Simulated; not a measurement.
# TaC3: one candidate of a structure search, part 2 of 2

The task: take a trial cell of TaC3 to zero force and stress.

DFT PBE, scalar-relativistic, plane waves, PAW. Earlier steps stand in the parts before.

### Step 4. Relaxation on the finer mesh

The end of the coarse run is made exact in the group found at a tolerance of 0.06 Å and reduced to its primitive cell.

The input, input.yaml:

```yaml
crystal:
  lattice:
    - [0.0, 2.6628025641, 2.6628025641]
    - [2.6628025641, 0.0, 2.6628025641]
    - [2.6628025641, 2.6628025641, 0.0]
  atoms:
    - { symbol: Ta, position: [0.0, 0.0, 0.0] }
    - { symbol: C, position: [0.25, 0.25, 0.25] }
    - { symbol: C, position: [0.75, 0.75, 0.75] }
    - { symbol: C, position: [0.5, 0.5, 0.5] }
basis:
  ecutwfc: 420
kpoints:
  mp_grid: { grid: [16, 16, 16] }
hamiltonian:
  xc: pbe
scf:
  occupations: { method: gaussian, width: 0.1 }
output:
  forces: true
  stress: true
  eigenvalues: true
  write_density: true
  write_potential: true
  elf: true
  volumetric_format: npy
relax:
  adjacent_minimum: "off"
  f_tol: 0.01
  max_steps: 80
  cell: { stress_tol: 0.05 }
```

Started as:

```
dft run input.yaml --threads 1 --pin off --max-ram 2560MiB --backend cpu --events-out ev --progress --plain --runs-dir out
```

The program printed:

```text
Warning: RAYON_NUM_THREADS=1 ignored (pool sized by the plan → 1); use --threads N
Engine: dft, x86_64-unknown-linux-gnu
Pseudopotentials: kind: paw
Pseudopotential: Ta, paw, valence charge 13, recommended cutoff 420 eV (normal), Ta.paw
Pseudopotential: C, paw, valence charge 4, recommended cutoff 420 eV (normal), C.paw
Functional definition: PBE
  parameter kappa = 0.804
  parameter beta = 0.06672455060314922
  exchange = pbe_x(kappa = kappa, mu = beta*pi^2/3)
  correlation = pbe_c(beta = beta)
Crystal: 4 atoms, lattice volume = 37.761 Å³
Basis set: ecut = 420 eV, 725 PW (Γ), exchange–correlation on 54×54×54 points (8 copies of the dense FFT grid, shifted against one another)
Bands: 17, of which v1, the nominal top of the filled ones, is band 13 counted from 1 (12 counted from 0)
Symmetry: 48 space group operations
Space group: Fm-3m (ITA 225), of the structure as read, at distance tolerance 3.4e-5 Å
k-points: 145 of 4096
Non-local potential: Ta, projectors of the file, l = 0: 3, l = 1: 2, l = 2: 2, l = 3: 1
Non-local potential: C, projectors of the file, l = 0: 2, l = 1: 2, l = 2: 1
PAW form: soft (Blöchl's): semilocal exchange-correlation on the pseudo side does not see the compensation charge
PAW one-centre angular grid: Ta, 590 points (default); XC on 64 Gauss nodes
PAW one-centre angular grid: C, 110 points (default); XC on 64 Gauss nodes
Initial density: superposition of atomic densities (neutral atoms: chi_scale 0, normalization atom), corrected by the library's trained network
Initial wavefunctions: pseudopotential atomic-orbital guess
Functional: x = pbe(κ = 0.804, μ = 0.2195149727645171), c = pbe(β = 0.06672455060314922)
SCF iter   1: F=—  HF=-10675.453003 eV  |F-HF|=—  |Δ(HF+E_count)|=         —  Δρ=1.56e-2  dr2=1.43e-1  ethr=1.77e-3  ⟨swp⟩=5.0  Hψ=12182  notcnv=0
preconditioner: auto → Kerker (q_TF=auto, 2.547 Å⁻¹)  [metal: Δε(μ)=0.011 eV  Ē_g=7.869 eV  σ=0.100 eV  W_gap=0.06  n_scr=14 (ndim 8)  ℏωp=24.9 eV  f_vac=0.000  D(μ)=1.91/eV (n_scr^D=14)]
SCF iter   2: F=—  HF=-10675.435831 eV  |F-HF|=—  |Δ(HF+E_count)|=   1.72e-2  Δρ=8.22e-3  dr2=4.09e-2  ethr=5.71e-4  ⟨swp⟩=1.0  Hψ=3626  notcnv=0
SCF iter   3: F=—  HF=-10675.428996 eV  |F-HF|=—  |Δ(HF+E_count)|=   6.83e-3  Δρ=6.30e-4  dr2=1.33e-4  ethr=1.64e-4  ⟨swp⟩=2.1  Hψ=2938  notcnv=0  defer=1
SCF iter   4: F=—  HF=-10675.428942 eV  |F-HF|=—  |Δ(HF+E_count)|=   5.40e-5  Δρ=7.47e-5  dr2=1.62e-6  ethr=5.32e-7  ⟨swp⟩=2.1  Hψ=3486  notcnv=0  defer=1
SCF iter   5: F=—  HF=-10675.428946 eV  |F-HF|=—  |Δ(HF+E_count)|=   3.83e-6  Δρ=1.17e-5  dr2=2.55e-8  ethr=6.47e-9  ⟨swp⟩=2.3  Hψ=3543  notcnv=0  defer=6
SCF iter   6: F=-10675.428946 eV  HF=-10675.428946 eV  |F-HF|=2.64e-10  |Δ(HF+E_count)|=   1.65e-8  Δρ=1.49e-6  dr2=3.00e-10  ethr=1.02e-10  ⟨swp⟩=6.1  Hψ=14450  notcnv=0
SCF 1 converged in 6 iterations: F = -10675.428946 eV  dr2 = 3.00e-10
relax step   1: F+E_penalty+E_count = -10675.42894625 eV  Δ(F+E_penalty+E_count) = +0.000e0 eV  max|allowed force component| = 3.701e-17 eV/Å  Δτ_max = 0.0000 Å  P = -0.327 GPa  Ω = 37.761 Å³  (6 SCF iters, dr2 threshold 1.00e-7 eV, accepted)
Crystal: 4 atoms, lattice volume = 37.698 Å³
Initial density: handed on by an earlier stage of this run
Initial wavefunctions: those handed on with the density
iter 1 solved again at ethr=1.24e-7 eV; its pass at ethr=3.10e-3 eV (dr2=3.10e-5 eV) is discarded
SCF iter   1: F=—  HF=-10675.429151 eV  |F-HF|=—  |Δ(HF+E_count)|=         —  Δρ=2.50e-4  dr2=2.98e-5  ethr=1.24e-7  ⟨swp⟩=2.4  Hψ=16092  notcnv=0
preconditioner: auto → Kerker (q_TF=auto, 2.548 Å⁻¹)  [metal: Δε(μ)=0.014 eV  Ē_g=7.897 eV  σ=0.100 eV  W_gap=0.08  n_scr=14 (ndim 8)  ℏωp=24.9 eV  f_vac=0.000  D(μ)=2.00/eV (n_scr^D=14)]
SCF iter   2: F=—  HF=-10675.429150 eV  |F-HF|=—  |Δ(HF+E_count)|=   8.82e-7  Δρ=1.23e-4  dr2=7.47e-6  ethr=1.19e-7  ⟨swp⟩=1.0  Hψ=2465  notcnv=0
iter 3 did not close the SCF: its close was put off for the readings that it lacked (scf_convergence_deferred on its scf_iter line)
SCF iter   3: F=-10675.429148 eV  HF=-10675.429148 eV  |F-HF|=8.97e-8  |Δ(HF+E_count)|=   1.65e-6  Δρ=1.84e-5  dr2=1.47e-7  ethr=2.99e-8  ⟨swp⟩=1.6  Hψ=2929  notcnv=0
iter 4 did not close the SCF: its close was put off for the readings that it lacked (scf_convergence_deferred on its scf_iter line)
SCF iter   4: F=-10675.429148 eV  HF=-10675.429148 eV  |F-HF|=2.02e-10  |Δ(HF+E_count)|=   4.29e-8  Δρ=2.95e-6  dr2=2.06e-9  ethr=5.87e-10  ⟨swp⟩=2.0  Hψ=3041  notcnv=0
iter 5 did not close the SCF: its close was put off for the readings that it lacked (scf_convergence_deferred on its scf_iter line)
SCF iter   5: F=-10675.429148 eV  HF=-10675.429148 eV  |F-HF|=2.58e-10  |Δ(HF+E_count)|=  5.11e-10  Δρ=9.37e-7  dr2=3.45e-10  ethr=8.25e-12  ⟨swp⟩=2.1  Hψ=3946  notcnv=0
SCF iter   6: F=-10675.429148 eV  HF=-10675.429148 eV  |F-HF|=9.09e-12  |Δ(HF+E_count)|=  6.00e-11  Δρ=1.23e-7  dr2=4.60e-12  ethr=1.38e-12  ⟨swp⟩=4.2  Hψ=11319  notcnv=0
SCF 2 converged in 6 iterations: F = -10675.429148 eV  dr2 = 4.60e-12
relax step   2: F+E_penalty+E_count = -10675.42914812 eV  Δ(F+E_penalty+E_count) = -2.019e-4 eV  max|allowed force component| = 6.291e-16 eV/Å  Δτ_max = 0.0000 Å  P = +0.077 GPa  Ω = 37.698 Å³  energy of the carried Pulay correction = +1.522e-4 eV  (6 SCF iters, dr2 threshold 2.67e-7 eV, accepted)
Crystal: 4 atoms, lattice volume = 37.710 Å³
iter 1 solved again at ethr=4.53e-9 eV; its pass at ethr=3.10e-3 eV (dr2=1.13e-6 eV) is discarded
SCF iter   1: F=—  HF=-10675.429119 eV  |F-HF|=—  |Δ(HF+E_count)|=         —  Δρ=4.78e-5  dr2=1.08e-6  ethr=4.53e-9  ⟨swp⟩=2.4  Hψ=16091  notcnv=0
preconditioner: auto → Kerker (q_TF=auto, 2.548 Å⁻¹)  [metal: Δε(μ)=0.012 eV  Ē_g=7.895 eV  σ=0.100 eV  W_gap=0.07  n_scr=14 (ndim 8)  ℏωp=24.9 eV  f_vac=0.000  D(μ)=2.00/eV (n_scr^D=14)]
SCF iter   2: F=—  HF=-10675.429122 eV  |F-HF|=—  |Δ(HF+E_count)|=   2.93e-6  Δρ=2.36e-5  dr2=2.72e-7  ethr=4.34e-9  ⟨swp⟩=1.0  Hψ=2465  notcnv=0
iter 3 did not close the SCF: its close was put off for the readings that it lacked (scf_convergence_deferred on its scf_iter line)
SCF iter   3: F=-10675.429122 eV  HF=-10675.429122 eV  |F-HF|=3.26e-9  |Δ(HF+E_count)|=   6.06e-8  Δρ=3.50e-6  dr2=5.32e-9  ethr=1.09e-9  ⟨swp⟩=1.6  Hψ=2990  notcnv=0
iter 4 did not close the SCF: its close was put off for the readings that it lacked (scf_convergence_deferred on its scf_iter line)
SCF iter   4: F=-10675.429122 eV  HF=-10675.429122 eV  |F-HF|=7.28e-12  |Δ(HF+E_count)|=   1.52e-9  Δρ=5.52e-7  dr2=6.75e-11  ethr=2.13e-11  ⟨swp⟩=2.0  Hψ=3071  notcnv=0
iter 5 did not close the SCF: its close was put off for the readings that it lacked (scf_convergence_deferred on its scf_iter line)
SCF iter   5: F=-10675.429122 eV  HF=-10675.429122 eV  |F-HF|=1.27e-11  |Δ(HF+E_count)|=  1.64e-11  Δρ=1.75e-7  dr2=1.20e-11  ethr=1.00e-12  ⟨swp⟩=1.9  Hψ=3315  notcnv=0
SCF iter   6: F=-10675.429122 eV  HF=-10675.429122 eV  |F-HF|=3.64e-12  |Δ(HF+E_count)|=  1.82e-12  Δρ=1.71e-8  dr2=9.11e-14  ethr=1.00e-12  ⟨swp⟩=4.0  Hψ=10052  notcnv=0
SCF 3 converged in 6 iterations: F = -10675.429122 eV  dr2 = 9.11e-14
relax step   3: F+E_penalty+E_count = -10675.42912204 eV  Δ(F+E_penalty+E_count) = +2.608e-5 eV  max|allowed force component| = 5.551e-16 eV/Å  Δτ_max = 0.0000 Å  P = -0.000 GPa  Ω = 37.710 Å³  energy of the carried Pulay correction = +1.232e-4 eV  (6 SCF iters, accepted)
Initial wavefunctions: pseudopotential atomic-orbital guess (no wavefunctions were taken with the density)
iter 1 solved again at ethr=4.43e-8 eV; its pass at ethr=3.10e-3 eV (dr2=1.11e-5 eV) is discarded
SCF iter   1: F=—  HF=-10675.428986 eV  |F-HF|=—  |Δ(HF+E_count)|=         —  Δρ=6.86e-6  dr2=4.37e-9  ethr=4.43e-8  ⟨swp⟩=3.7  Hψ=18937  notcnv=0
preconditioner: auto → Kerker (q_TF=auto, 2.548 Å⁻¹)  [metal: Δε(μ)=0.013 eV  Ē_g=7.895 eV  σ=0.100 eV  W_gap=0.07  n_scr=14 (ndim 8)  ℏωp=24.9 eV  f_vac=0.000  D(μ)=2.00/eV (n_scr^D=14)]
SCF iter   2: F=—  HF=-10675.428989 eV  |F-HF|=—  |Δ(HF+E_count)|=   2.94e-6  Δρ=3.60e-6  dr2=6.67e-10  ethr=1.75e-11  ⟨swp⟩=2.5  Hψ=4521  notcnv=0
iter 3 did not close the SCF: its close was put off for the readings that it lacked (scf_convergence_deferred on its scf_iter line)
SCF iter   3: F=-10675.428989 eV  HF=-10675.428989 eV  |F-HF|=8.37e-11  |Δ(HF+E_count)|=   1.69e-9  Δρ=8.12e-7  dr2=3.20e-11  ethr=2.67e-12  ⟨swp⟩=2.0  Hψ=3673  notcnv=0
iter 4 did not close the SCF: its close was put off for the readings that it lacked (scf_convergence_deferred on its scf_iter line)
SCF iter   4: F=-10675.428989 eV  HF=-10675.428989 eV  |F-HF|=3.64e-12  |Δ(HF+E_count)|=  9.09e-11  Δρ=6.38e-8  dr2=7.77e-13  ethr=1.00e-12  ⟨swp⟩=1.0  Hψ=2465  notcnv=0
iter 5 did not close the SCF: its close was put off for the readings that it lacked (scf_convergence_deferred on its scf_iter line)
SCF iter   5: F=-10675.428989 eV  HF=-10675.428989 eV  |F-HF|=1.09e-11  |Δ(HF+E_count)|=  9.09e-12  Δρ=5.58e-9  dr2=1.30e-14  ethr=1.00e-12  ⟨swp⟩=1.0  Hψ=2465  notcnv=0
iter 6 did not close the SCF: its close was put off for the readings that it lacked (scf_convergence_deferred on its scf_iter line)
SCF iter   6: F=-10675.428989 eV  HF=-10675.428989 eV  |F-HF|=1.82e-12  |Δ(HF+E_count)|=  1.09e-11  Δρ=2.04e-9  dr2=1.38e-15  ethr=1.00e-12  ⟨swp⟩=1.0  Hψ=2465  notcnv=0
SCF iter   7: F=-10675.428989 eV  HF=-10675.428989 eV  |F-HF|=1.82e-12  |Δ(HF+E_count)|=  3.64e-12  Δρ=2.57e-10  dr2=2.48e-17  ethr=1.00e-12  ⟨swp⟩=2.1  Hψ=6784  notcnv=0
SCF 4 converged in 7 iterations: F = -10675.428989 eV  dr2 = 2.48e-17
relax step   4: F+E_penalty+E_count = -10675.42898937 eV  Δ(F+E_penalty+E_count) = +1.327e-4 eV  max|allowed force component| = 5.921e-16 eV/Å  Δτ_max = 0.0000 Å  P = -0.005 GPa  Ω = 37.710 Å³  stress off target by 5.38e-3 GPa  SCF on the basis re-selected at this cell (its energy is not comparable with the rows above)  (7 SCF iters)
basis re-selected at this cell: Δ(F+E_penalty+E_count) = +1.327e-4 eV, ΔP = -0.005 GPa vs the last step (what re-selecting the basis moved, of the pressure what is left beyond the Pulay correction that the steps carried, after the strain that the cell walked since its last selection, with what the two solves' SCF thresholds leave and, on support functions, any second-order correction that the steps lacked; it is no measure of the basis error at this ecutwfc). This SCF's stress stands 5.38e-3 GPa from its target on what of the cell is left free (relax.cell.stress_tol is 5.00e-2 GPa) and its largest allowed force component is 5.92e-16 eV/Å (relax.f_tol is 1.00e-2 eV/Å): within both
SCF converged after 7 iterations
Free energy (F): -10675.428989 eV
Harris-Foulkes:  -10675.428989 eV  (|F-HF|=1.82e-12)
Internal energy: -10675.418966 eV  (E = F + TS)
E sigma→0 (E₀):  -10675.423978 eV
Entropy (-TS):   -0.010023 eV (-2.506 meV/atom)
Fermi energy:    15.339202 eV
--- Per-component energies (eV) ---
  E_band       = -66.308487
  E_kinetic    = 609.931823
  E_local      = -719.055519  (includes V_loc(G=0)·N_el)
  E_nonlocal   = 99.220866
  E_hartree    = 224.354139
  E_xc         = -358.991351
  E_vxc        = -377.945285  (∫ρ·V_xc dr)
  E_paw        = -8689.739138  (= ΣΔE_a)
  E_vpaw       = -127.168811  (= ΣTr[D̂ρ^β])
  E_aug_tail   = 0.000162  (compensation charges beyond the density's cutoff)
  E_ewald      = -1841.139947
  E_smearing   = -0.010023  (= −TS)
  E_closure    = 0.000000  (closes the sum)
  Σ components = -10675.428989   (vs F -10675.428989, Δ=0.00e0)
--- Forces (eV/Å), atoms counted from 1 ---
  atom   1  Ta    -0.00000000     0.00000000     0.00000000
  atom   2  C      0.00000000     0.00000000     0.00000000
  atom   3  C     -0.00000000    -0.00000000    -0.00000000
  atom   4  C      0.00000000    -0.00000000     0.00000000
  max |Σ_I F_I| component: 1.67e-16 eV/Å
--- Stress (GPa, compression-positive) ---
       -0.005382      -0.000000      -0.000000
       -0.000000      -0.005382      -0.000000
       -0.000000       0.000000      -0.005382
  P = ⅓ Tr σ = -0.0054 GPa (-0.054 kbar)
--- Band table (eV; the first three rows and the last of 145) ---
  k-point 0: bands = ["-53.1960", "-19.6673", "-19.6673", "-19.6673", "-0.7005", "8.2565", "9.5623", "9.5623", "9.5623", "10.4233", "12.7294", "12.7294", "12.7294", "15.3465", "15.3465", "18.0799", "18.0799"]
  k-point 1: bands = ["-53.1958", "-19.6729", "-19.6681", "-19.6681", "-0.6360", "7.8618", "9.5783", "9.5783", "9.8336", "10.2969", "12.5887", "12.5887", "13.1456", "15.6054", "15.6054", "17.7826", "18.0205"]
  k-point 2: bands = ["-53.1954", "-19.6889", "-19.6702", "-19.6702", "-0.4448", "7.1529", "9.5137", "9.6097", "9.6097", "10.8897", "12.3223", "12.3223", "14.0675", "16.2346", "16.2346", "17.0355", "17.8388"]
  k-point 144: bands = ["-53.1909", "-19.7624", "-19.7624", "-19.7208", "3.6220", "4.2998", "4.2998", "7.7946", "11.6828", "11.6828", "14.1656", "14.7888", "15.4039", "17.1830", "17.6855", "17.6855", "18.1927"]
--- Relaxed structure (3 steps of the walk, 3 accepted, 1 SCFs on fresh bases) ---
  F+E_penalty+E_count = -10675.42898937 eV   max|allowed force component| = 5.921e-16 eV/Å   (the final SCF, on the basis selected at the relaxed cell)
  cell:  # Å, volume = 37.7098 Å³
    - [-3.1686844829569454e-34, 2.661591550278987, 2.661591550278987]
    - [2.661591550278987, 2.547686016447794e-35, 2.661591550278987]
    - [2.661591550278987, 2.661591550278987, 4.6176809048116223e-35]
  atoms:
    - { symbol: Ta, position: [7.866051463312865e-35, -1.2720824919568817e-34, -8.299261121873048e-35] }
    - { symbol: C, position: [0.25, 0.25, 0.25] }
    - { symbol: C, position: [0.75, 0.75, 0.75] }
    - { symbol: C, position: [0.5, 0.5, 0.5] }
```

It took 33 s on 1 thread of Intel Xeon Platinum 8259CL at 2.50GHz (Skylake/Cascade Lake), shared host; peak memory 0.45 GiB.

The steps of the relaxation:

| step | E - E(step 1) (eV/cell) | largest force component (eV/Å) | pressure (GPa) | volume (Å³) |
| --- | --- | --- | --- | --- |
| 1 | 0.0000 | 0.0000 | -0.33 | 37.76 |
| 2 | -0.0002 | 0.0000 | 0.08 | 37.70 |
| 3 | -0.0002 | 0.0000 | 0.00 | 37.71 |
| 4 | 0.0000 | 0.0000 | -0.01 | 37.71 |

Step 1 is the start. Step 4 repeats the geometry before it on a plane-wave basis chosen anew for that cell, so its energy need not be comparable with the rows above.

Lengths and angles in the start's conventional setting:

|  | before | after | change |
| --- | --- | --- | --- |
| a (Å) | 5.326 | 5.323 | 0.0 % |
| b (Å) | 5.326 | 5.323 | 0.0 % |
| c (Å) | 5.326 | 5.323 | 0.0 % |
| volume (Å³/atom) | 9.44 | 9.43 | -0.1 % |
| shortest distance (Å) | 2.306 | 2.305 | 0.0 % |
| space group (0.01 Å) | Fm-3m | Fm-3m | same |

Forces and stress were held to the start's 48 operations: a distortion of lower symmetry was not tested.

Axes a, b and c in the maps are those of this run's conventional cell (a, b, c = 5.323, 5.323, 5.323 Å).

Density in a lattice plane of the grid's cell (edges 5.32 and 5.32 Å, at 0.000 of the third edge), which holds Ta and C.

Ten even steps from '0' (0.22 e/Å³) to '9' (4.33 e/Å³):
```
998510000123332100001589
875200000012221000000257
321000000000000000000012
000000000000000000000000
000000000000000000000000
000000000000000000000000
000000000012321000000000
221000000257875200000012
332100001589998510000123
232100002699699620000123
332100001589998510000123
221000000257875200000012
000000000012321000000000
000000000000000000000000
000000000000000000000000
000000000000000000000000
321000000000000000000012
875200000012221000000257
998510000123332100001589
699620000123232100002699
```
Columns run along the first of these edges and rows up along the second, over one cell in 24 and 20 even steps from the bottom left corner. Atoms in the plane (fractional): Ta at (0.00, 0.00), Ta at (0.50, 0.50), C at (0.00, 0.50), C at (0.50, 1.00).

ELF in the same plane.

Values, 12 rows by 12 columns:
```
0.59 0.71 0.25 0.14 0.47 0.79 0.71 0.79 0.47 0.14 0.25 0.72
0.35 0.25 0.15 0.16 0.20 0.47 0.65 0.47 0.20 0.17 0.15 0.25
0.13 0.14 0.16 0.18 0.16 0.14 0.13 0.14 0.17 0.18 0.17 0.14
0.65 0.47 0.20 0.16 0.15 0.25 0.35 0.25 0.15 0.17 0.20 0.47
0.71 0.79 0.47 0.14 0.25 0.71 0.59 0.72 0.25 0.14 0.47 0.79
0.09 0.71 0.65 0.13 0.35 0.59 0.00 0.59 0.35 0.13 0.65 0.71
0.71 0.79 0.47 0.14 0.25 0.72 0.59 0.71 0.25 0.14 0.47 0.79
0.65 0.47 0.20 0.17 0.15 0.25 0.35 0.25 0.15 0.16 0.20 0.47
0.13 0.14 0.17 0.18 0.17 0.14 0.13 0.14 0.16 0.18 0.16 0.14
0.35 0.25 0.15 0.17 0.20 0.47 0.65 0.47 0.20 0.16 0.15 0.25
0.59 0.72 0.25 0.14 0.47 0.79 0.71 0.79 0.47 0.14 0.25 0.71
0.00 0.59 0.35 0.13 0.65 0.71 0.09 0.71 0.65 0.13 0.35 0.59
```
Columns run along the first of these edges and rows up along the second, over one cell in 12 and 12 even steps from the bottom left corner. Atoms in the plane (fractional): Ta at (0.00, 0.00), Ta at (0.50, 0.50), C at (0.00, 0.50), C at (0.50, 1.00).

Both are smooth fields of the valence electrons: close to the nuclei they are not physical.

The highest ELF values outside the cores: 0.84 in the shell around C, 0.7 Å from C.

### Step 5. What came out

What follows sums up all 2 parts. Changes of volume or cell count from the first structure of part 1.

| quantity | value |
| --- | --- |
| symmetry at the end (tolerance 0.05 Å) | space group Fm-3m (No. 225) |
| conventional cell | a = 5.323 Å, b = 5.323 Å, c = 5.323 Å, α = 90.00°, β = 90.00°, γ = 90.00° |
| volume | 9.43 Å³/atom |
| energy over the elements | +2.41 eV/atom |
| gap on the mesh | none (metal) |

What this shows: The space group Fm-3m (No. 225) is kept, and the volume per atom shrinks by 30.9 % from the first guess. The formation energy is positive, so the separate elements lie lower. No finished test with a distortion of lower symmetry is shown, so the end may be a saddle point. Spin-orbit coupling is left out for Ta.
